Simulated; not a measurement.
# CH6Cl2GeSi: a spread of methods and bases

How do the results and run time of CH6Cl2GeSi respond when the settings are drawn wide?

The runs use an electronic-structure code, Gaussian basis; the settings change from run to run.

1 further run of the same task is left out (for a known fault of the program).

## 1. The geometry

An earlier PBE0-D4 in a triple-zeta def2 set relaxation fixed the geometry.

11 atoms, charge 0, spin multiplicity 1.

Atoms are counted from 1 here; the program's logs count them from 0.

Bond lengths: C1–Ge2 1.939 Å, C1–H6 1.091 Å, C1–H7 1.090 Å, C1–H8 1.091 Å, Ge2–Si3 2.384 Å, Ge2–Cl4 2.164 Å, Ge2–Cl5 2.164 Å, Si3–H9 1.485 Å, Si3–H10 1.482 Å, Si3–H11 1.485 Å. Angles: Ge2–C1–H6 109.7°, Ge2–C1–H7 108.8°, Ge2–C1–H8 109.7°, H6–C1–H7 109.5°, H6–C1–H8 109.7°, H7–C1–H8 109.5°, C1–Ge2–Si3 120.8°, C1–Ge2–Cl4 107.1°, C1–Ge2–Cl5 107.1°, Si3–Ge2–Cl4 107.2°, Si3–Ge2–Cl5 107.2°, Cl4–Ge2–Cl5 106.5°, Ge2–Si3–H9 108.8°, Ge2–Si3–H10 107.9°, Ge2–Si3–H11 108.8°, H9–Si3–H10 110.6°, H9–Si3–H11 109.9°, H10–Si3–H11 110.6°.

## 2. PBE0/STO-3G

This run has high accuracy.

in.yaml

```yaml
crystal:
  periodic: [false, false, false]
  atoms:
    - {symbol: C, position_ang: [-1.733905, 0.420229, 0.561647]}
    - {symbol: Ge, position_ang: [-0.039297, 0.553615, -0.370407]}
    - {symbol: Si, position_ang: [1.660946, -1.086722, -0.052560]}
    - {symbol: Cl, position_ang: [-0.479774, 0.618252, -2.488284]}
    - {symbol: Cl, position_ang: [0.819315, 2.473748, 0.138992]}
    - {symbol: H, position_ang: [-2.231561, -0.510616, 0.287398]}
    - {symbol: H, position_ang: [-2.359475, 1.265354, 0.274287]}
    - {symbol: H, position_ang: [-1.563531, 0.443295, 1.638581]}
    - {symbol: H, position_ang: [2.042145, -1.110685, 1.382534]}
    - {symbol: H, position_ang: [2.821072, -0.710422, -0.894526]}
    - {symbol: H, position_ang: [1.129564, -2.413149, -0.457062]}
basis:
  gaussian: {orbitals: STO-3G}
hamiltonian: {xc: {name: PBE0}}
accuracy: high
output: {forces: true}
```

Run with:

```console
dft run in.yaml --threads 2 --pin off --events-out ev --progress --plain --max-ram 32768MiB --backend cpu
```

What it wrote:

```text
Functional definition: PBE0
  name "PBE0"
  cite "Adamo & Barone, J. Chem. Phys. 110, 6158 (1999) doi:10.1063/1.478522"
  cite "Perdew, Burke & Ernzerhof, Phys. Rev. Lett. 77, 3865 (1996) doi:10.1103/PhysRevLett.77.3865"
  parent pbe
  parameter a = 0.25
  parameter kappa = 0.804
  parameter beta = 0.06672455060314922
  exchange = (1 - a)*pbe_x(kappa = kappa, mu = beta*pi^2/3) + a*exact_x
  correlation = pbe_c(beta = beta)
1088 factors; integrals over basis functions are off by at most 4.2e-9 eV
mean field evaluation 1: about -89530.7580 eV, gradient 2.7e1 eV
mean field evaluation 2: about -89531.9135 eV, gradient 2.2e1 eV
mean field evaluation 4: about -89533.9868 eV, gradient 2.3e-1 eV
mean field evaluation 8: about -89533.9371 eV, gradient 6.5e-3 eV
mean field evaluation 16: about -89533.9371 eV, gradient 4.4e-8 eV
mean field -89533.93705115 eV, -3290.3114983474 hartree, gradient 4.4e-8 eV, S^2 0.000000; 0 other end points of the search recorded, 0 dependent functions left out
the calculation of the forces begins
reference -89533.93705321 eV, -3290.3114984231 hartree; 46, 46 occupied and 10, 10 virtual orbitals, 1088 factors
Total energy: -89533.93705321 eV, -3290.3114984231 hartree
Atom 0 at    -1.733905     0.420229     0.561647 Å, force     1.651665     0.195662    -0.954796 eV/Å
Atom 1 at    -0.039297     0.553615    -0.370407 Å, force    -0.179182    -0.728696     0.603308 eV/Å
Atom 2 at     1.660946    -1.086722    -0.052560 Å, force    -0.175330     0.092973     0.020977 eV/Å
Atom 3 at    -0.479774     0.618252    -2.488284 Å, force    -0.003835     0.062451     0.245939 eV/Å
Atom 4 at     0.819315     2.473748     0.138992 Å, force    -0.167361    -0.171020    -0.084662 eV/Å
Atom 5 at    -2.231561    -0.510616     0.287398 Å, force    -0.177944    -0.093503     0.056294 eV/Å
Atom 6 at    -2.359475     1.265354     0.274287 Å, force    -0.258721     0.064345     0.082484 eV/Å
Atom 7 at    -1.563531     0.443295     1.638581 Å, force    -0.122426    -0.014336     0.168367 eV/Å
Atom 8 at     2.042145    -1.110685     1.382534 Å, force    -0.235889    -0.000578    -0.990554 eV/Å
Atom 9 at     2.821072    -0.710422    -0.894526 Å, force    -0.724174    -0.304703     0.575045 eV/Å
Atom 10 at     1.129564    -2.413149    -0.457062 Å, force     0.393196     0.897406     0.277598 eV/Å
Dipole moment:    -0.039200    -0.654613     0.481699 e Å
```

It took 3.7 s on 2 threads of AMD EPYC 7R13, shared host.

Largest force 1.918 eV/Å, dipole 3.91 D.

## 3. rPW86-PBE/def2-TZVP

This run has D4 dispersion, high accuracy.

Edit in.yaml of step 2 so:

```diff
@@ -15,4 +15,4 @@
 basis:
-  gaussian: {orbitals: STO-3G}
-hamiltonian: {xc: {name: PBE0}}
+  gaussian: {orbitals: def2-TZVP}
+hamiltonian: {xc: {name: rPW86-PBE}, dispersion: d4}
 accuracy: high
```

Launched as before.

What it wrote:

```text
Functional definition: rPW86-PBE
  name "rPW86-PBE"
  cite "Murray, Lee & Langreth, J. Chem. Theory Comput. 5, 2754 (2009) doi:10.1021/ct900365q"
  cite "Perdew, Burke & Ernzerhof, Phys. Rev. Lett. 77, 3865 (1996) doi:10.1103/PhysRevLett.77.3865"
  parent pbe
  exchange = rpw86_x
  correlation = pbe_c
3935 factors; integrals over basis functions are off by at most 2.7e-8 eV
mean field evaluation 1: about -90623.2156 eV, gradient 7.2e1 eV
mean field evaluation 2: about -90607.3040 eV, gradient 1.0e2 eV
mean field evaluation 4: about -90633.7335 eV, gradient 7.4e0 eV
mean field evaluation 8: about -90633.8600 eV, gradient 8.1e-1 eV
mean field evaluation 16: about -90633.8613 eV, gradient 9.8e-5 eV
mean field -90633.86129552 eV, -3330.7329687727 hartree, gradient 2.9e-8 eV, S^2 0.000000; 0 other end points of the search recorded, 0 dependent functions left out
the calculation of the forces begins
reference -90633.86131156 eV, -3330.7329693621 hartree; 46, 46 occupied and 180, 180 virtual orbitals, 3935 factors
Total energy: -90634.23699213 eV, -3330.7467753685 hartree
Atom 0 at    -1.733905     0.420229     0.561647 Å, force    -0.318318    -0.024340     0.174588 eV/Å
Atom 1 at    -0.039297     0.553615    -0.370407 Å, force     0.160195    -0.351813     0.169295 eV/Å
Atom 2 at     1.660946    -1.086722    -0.052560 Å, force     0.097383    -0.094800     0.018854 eV/Å
Atom 3 at    -0.479774     0.618252    -2.488284 Å, force    -0.134146     0.005777    -0.612787 eV/Å
Atom 4 at     0.819315     2.473748     0.138992 Å, force     0.248777     0.552728     0.161583 eV/Å
Atom 5 at    -2.231561    -0.510616     0.287398 Å, force    -0.061661    -0.102547    -0.025648 eV/Å
Atom 6 at    -2.359475     1.265354     0.274287 Å, force    -0.077539     0.088638    -0.024236 eV/Å
Atom 7 at    -1.563531     0.443295     1.638581 Å, force     0.011290     0.001616     0.121845 eV/Å
Atom 8 at     2.042145    -1.110685     1.382534 Å, force     0.027440    -0.009714     0.072857 eV/Å
Atom 9 at     2.821072    -0.710422    -0.894526 Å, force     0.064330     0.008656    -0.037971 eV/Å
Atom 10 at     1.129564    -2.413149    -0.457062 Å, force    -0.017751    -0.074201    -0.018379 eV/Å
Dipole moment:    -0.131964    -0.428570     0.367926 e Å
```

Run time: 36 s. Hardware: 2 threads of AMD EPYC 7R13, shared host; peak memory 1.4 GiB.

Largest force 0.627 eV/Å, dipole 2.79 D.

## 4. wB97M-V/pcseg-2

This run has charge -1, multiplicity 2, high accuracy.

Edit in.yaml of step 3 so:

```diff
@@ -15,5 +15,6 @@
 basis:
-  gaussian: {orbitals: def2-TZVP}
-hamiltonian: {xc: {name: rPW86-PBE}, dispersion: d4}
+  gaussian: {orbitals: pcseg-2}
+total_charge: -1
+magnetization: {spin_polarized: true, initial_magnetization: 1}
+hamiltonian: {xc: {name: wB97M-V}}
 accuracy: high
-output: {forces: true}
```

Launched as before.

What it wrote:

```text
Functional definition: wB97M-V
  name "wB97M-V"
  cite "Mardirossian & Head-Gordon, J. Chem. Phys. 144, 214110 (2016) doi:10.1063/1.4952647"
  cite "Becke, J. Chem. Phys. 107, 8554 (1997) doi:10.1063/1.475007"
  cite "Vydrov & Van Voorhis, J. Chem. Phys. 133, 244103 (2010) doi:10.1063/1.3521275"
  # Of w^i u^j: cxij and so on, Table III.
  parameter omega = 0.3/bohr
  parameter cx = 0.15
  parameter cx01 = 1.007
  parameter cx10 = 0.259
  parameter css00 = 0.443
  parameter css04 = -1.437
  parameter css10 = -4.535
  parameter css20 = -3.390
  parameter css43 = 4.278
  parameter cos00 = 1.000
  parameter cos10 = 1.358
  parameter cos20 = 2.924
  parameter cos21 = -8.812
  parameter cos60 = -1.390
  parameter cos61 = 9.142
  parameter b = 6.0
  parameter c = 0.01
  gx(w, u) = 1 - cx + cx01*u + cx10*w
  gss(w, u) = css00 + css04*u^4 + css10*w + css20*w^2 + css43*w^4*u^3
  gos(w, u) = cos00 + cos10*w + (cos20 + cos21*u)*w^2 + (cos60 + cos61*u)*w^6
  exchange = spin_sum(e_x_unif_sr(omega)*gx(b97_w, b97_u_x)) + cx*exact_x_sr(omega) + exact_x_lr(omega)
  correlation = spin_sum(e_c_pw_mod_same_spin*gss(b97_w, b97_u_same))
      + integral(e_c_pw_mod_opposite_spin*gos(b97_w_opposite, b97_u_opposite)) + vv10(b, c)
4519 factors; integrals over basis functions are off by at most 6.6e-8 eV
613 factors; integrals over basis functions are off by at most 2.7e-9 eV
mean field evaluation 1: about -90570.4898 eV, gradient 2.8e1 eV
mean field evaluation 2: about -90571.5933 eV, gradient 2.5e1 eV
mean field evaluation 4: about -90574.2621 eV, gradient 8.7e-1 eV
mean field evaluation 8: about -90574.3990 eV, gradient 4.8e-1 eV
mean field evaluation 16: about -90574.6371 eV, gradient 1.2e0 eV
mean field evaluation 32: about -90574.5746 eV, gradient 4.7e-1 eV
mean field -90574.67126545 eV, -3328.5577752881 hartree, gradient 4.2e-8 eV, S^2 0.753314; 6 other end points of the search recorded, 0 dependent functions left out
reference -90574.67127086 eV, -3328.5577754867 hartree; 47, 46 occupied and 212, 213 virtual orbitals, 4519 factors
Total energy: -90574.67127086 eV, -3328.5577754867 hartree
```

It took 7 min on 2 threads of AMD EPYC 7R13, shared host; peak memory 4 GiB.

⟨S²⟩ 0.753.

## 5. r2SCAN/def2-mTZVP

This run has density fitting with cc-pVTZ-jkfit, a point charge of 2.00 e beside it, D3(BJ) with three-body dispersion.

Edit in.yaml of step 4 so:

```diff
@@ -15,6 +15,3 @@
 basis:
-  gaussian: {orbitals: pcseg-2}
-total_charge: -1
-magnetization: {spin_polarized: true, initial_magnetization: 1}
-hamiltonian: {xc: {name: wB97M-V}}
-accuracy: high
+  gaussian: {orbitals: def2-mTZVP, fitting: {mean_field: cc-pVTZ-jkfit}, point_charges: [{charge: 2.00, position_ang: [6.192, 0.769, 0.054]}]}
+hamiltonian: {xc: {name: r2SCAN}, dispersion: d3bjatm}
```

Launched as before.

What it wrote:

```text
Functional definition: r2SCAN
  name "r2SCAN"
  cite "Furness, Kaplan, Ning, Perdew & Sun, J. Phys. Chem. Lett. 11, 8208 (2020) doi:10.1021/acs.jpclett.0c02405"
  cite "Furness, Kaplan, Ning, Perdew & Sun, J. Phys. Chem. Lett. 11, 9248 (2020) doi:10.1021/acs.jpclett.0c03077"
  parent r2scan
  parameter k0 = 0.174
  parameter k1 = 0.065
  parameter a1 = 4.9479
  exchange = r2scan_x(k0 = k0, k1 = k1, a1 = a1)
  correlation = r2scan_c
829 factors; integrals over basis functions are off by at most 1.7e-1 eV
mean field evaluation 1: about -90569.5804 eV, gradient 5.8e1 eV
mean field evaluation 2: about -90562.7569 eV, gradient 7.5e1 eV
mean field evaluation 4: about -90576.7105 eV, gradient 3.0e0 eV
mean field evaluation 8: about -90576.7379 eV, gradient 4.3e-2 eV
mean field evaluation 16: about -90576.7379 eV, gradient 4.9e-5 eV
mean field -90576.73794365 eV, -3328.6337243111 hartree, gradient 4.9e-5 eV, S^2 0.000000; 0 other end points of the search recorded, 0 dependent functions left out
reference -90576.73795752 eV, -3328.6337248208 hartree; 46, 46 occupied and 93, 93 virtual orbitals, 829 factors
Total energy: -90576.83471652 eV, -3328.6372806485 hartree
```

It took 4 s on 2 threads of AMD EPYC 7R13, shared host.

## 6. PBE0/pcseg-2

Edit in.yaml of step 5 so:

```diff
@@ -15,3 +15,3 @@
 basis:
-  gaussian: {orbitals: def2-mTZVP, fitting: {mean_field: cc-pVTZ-jkfit}, point_charges: [{charge: 2.00, position_ang: [6.192, 0.769, 0.054]}]}
-hamiltonian: {xc: {name: r2SCAN}, dispersion: d3bjatm}
+  gaussian: {orbitals: pcseg-2}
+hamiltonian: {xc: {name: PBE0}}
```

The command is unchanged.

What it wrote:

```text
Functional definition: PBE0
  name "PBE0"
  cite "Adamo & Barone, J. Chem. Phys. 110, 6158 (1999) doi:10.1063/1.478522"
  cite "Perdew, Burke & Ernzerhof, Phys. Rev. Lett. 77, 3865 (1996) doi:10.1103/PhysRevLett.77.3865"
  parent pbe
  parameter a = 0.25
  parameter kappa = 0.804
  parameter beta = 0.06672455060314922
  exchange = (1 - a)*pbe_x(kappa = kappa, mu = beta*pi^2/3) + a*exact_x
  correlation = pbe_c(beta = beta)
1708 factors; their error is unknown
mean field evaluation 1: about -90555.4686 eV, gradient 5.3e1 eV
mean field evaluation 2: about -90552.8429 eV, gradient 5.8e1 eV
mean field evaluation 4: about -90561.5607 eV, gradient 2.3e0 eV
mean field evaluation 8: about -90561.5747 eV, gradient 1.7e-1 eV
mean field evaluation 16: about -90561.9558 eV, gradient 1.5e-4 eV
mean field -90561.95577546 eV, -3328.0904896498 hartree, gradient 2.7e-5 eV, S^2 0.000000; 0 other end points of the search recorded, 0 dependent functions left out
reference -90561.95581959 eV, -3328.0904912716 hartree; 46, 46 occupied and 213, 213 virtual orbitals, 1708 factors
Total energy: -90561.95581959 eV, -3328.0904912716 hartree
```

It took 7.5 s on 2 threads of AMD EPYC 7R13, shared host; peak memory 0.79 GiB.

## 7. RPA/pcseg-2

Edit in.yaml of step 6 so:

```diff
@@ -16,2 +16,3 @@
   gaussian: {orbitals: pcseg-2}
-hamiltonian: {xc: {name: PBE0}}
+hamiltonian: {xc: {name: HF}}
+correlation: {method: rpa}
```

Same command.

What it wrote:

```text
Functional definition: HF
  name "HF"
  cite "Fock, Z. Phys. 61, 126 (1930) doi:10.1007/BF01340294"
  parent pbe
  exchange = exact_x
  correlation = 0
1590 factors; integrals over basis functions are off by at most 1.1e-3 eV
mean field evaluation 1: about -90470.0498 eV, gradient 3.1e1 eV
mean field evaluation 2: about -90470.2445 eV, gradient 3.1e1 eV
mean field evaluation 4: about -90473.2300 eV, gradient 3.4e0 eV
mean field evaluation 8: about -90473.2898 eV, gradient 2.1e-1 eV
mean field -90473.28999357 eV, -3324.8320822652 hartree, gradient 3.8e-6 eV, S^2 0.000000; 0 other end points of the search recorded, 0 dependent functions left out
25 core orbitals not correlated: weight in the atoms' cores, before any rotation towards them, 1.000 or more for the frozen orbitals, at most 0.000 for the correlated occupied ones
reference -90473.28999357 eV, -3324.8320822652 hartree; 21, 21 occupied and 213, 213 virtual orbitals, 1590 factors
Total energy: -90501.05034458 eV, -3325.8522563480 hartree
```

Run time: 11 s. Hardware: 2 threads of AMD EPYC 7R13, shared host; peak memory 0.71 GiB.

(Part 1 of 2 ends here.)
